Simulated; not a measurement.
The system is NiRh.

```
CELL_PARAMETERS angstrom
1.31413 0.75871 4.11171
-1.31413 0.75871 4.11171
0.00000 -1.51742 4.11171
ATOMIC_POSITIONS crystal
Rh 0.50000 0.50000 0.50000
Ni 0.00000 0.00000 0.00000
```

The cell comes from a database or a generator and needn't be the stable form of this composition.

```yaml
Program: an electronic-structure code
Task: relaxation of cell and atoms
Functional: r2SCAN
Dispersion: D3(BJ)
Potentials_or_basis: built-in PAW
Cutoff: "500 eV (not typed: the program's choice for these potentials)"
k_mesh: 12 × 12 × 12
Occupations: fermi-dirac, width 0.05 eV
Spin: collinear spin, ferromagnetic start
Starting_moments: "[0.6, 1.0] μB"
```

At the start: volume 12.30 Å³/atom.

Q: How do energy, volume and symmetry change on relaxing?

A: It ends after 5 steps and the volume is 12.33 Å³/atom (+0.2 %); space group R-3m (No. 166, to 0.05 Å); moment 1.67 μB per cell.

Step by step:
```
step  energy change (eV)  largest force (eV/Å)  volume (Å³)
   1              0.0000                0.0000        24.60
   2             -0.0057                0.0000        24.62
   3             -0.0059                0.0000        24.66
   4             -0.0059                0.0000        24.65
   5             -0.0059                0.0000        24.65
```

Final structure:
```cif
data_structure
_symmetry_space_group_name_H-M 'P 1'
_symmetry_Int_Tables_number 1
_cell_length_a 4.4311
_cell_length_b 4.4311
_cell_length_c 4.4311
_cell_angle_alpha 34.311
_cell_angle_beta 34.311
_cell_angle_gamma 34.311
_cell_volume 24.65
loop_
_atom_site_label
_atom_site_type_symbol
_atom_site_fract_x
_atom_site_fract_y
_atom_site_fract_z
_atom_site_occupancy
Rh1 Rh 0.50000 0.50000 0.50000 1
Ni1 Ni 0.00000 0.00000 0.00000 1
```

Caveat: the magnetic or orbital state may not be the lowest; the plane-wave basis is chosen anew once the cell has moved, so the energies of steps on either side of that aren't comparable; pairwise dispersion overbinds metals, which lowers pressure and volume; the PAW data sets come from PBE, with cores solved anew for the run's functional, which leaves a small shift of forces and pressure; the dispersion damping was fitted for another functional or another form of the correction.

Time and hardware: the r2SCAN+D3(BJ) cell relaxation behind this (2 atoms in its input) took 81 s of wall time on 2 threads of Intel Xeon 6975P-C (Granite Rapids), with a peak memory of 0.63 GiB. Launch command: `dft run input.yaml --threads 2 --pin off --max-ram 5632MiB --backend cpu --events-out ev --progress --plain --runs-dir out`. The host was shared, and the program was a development build.
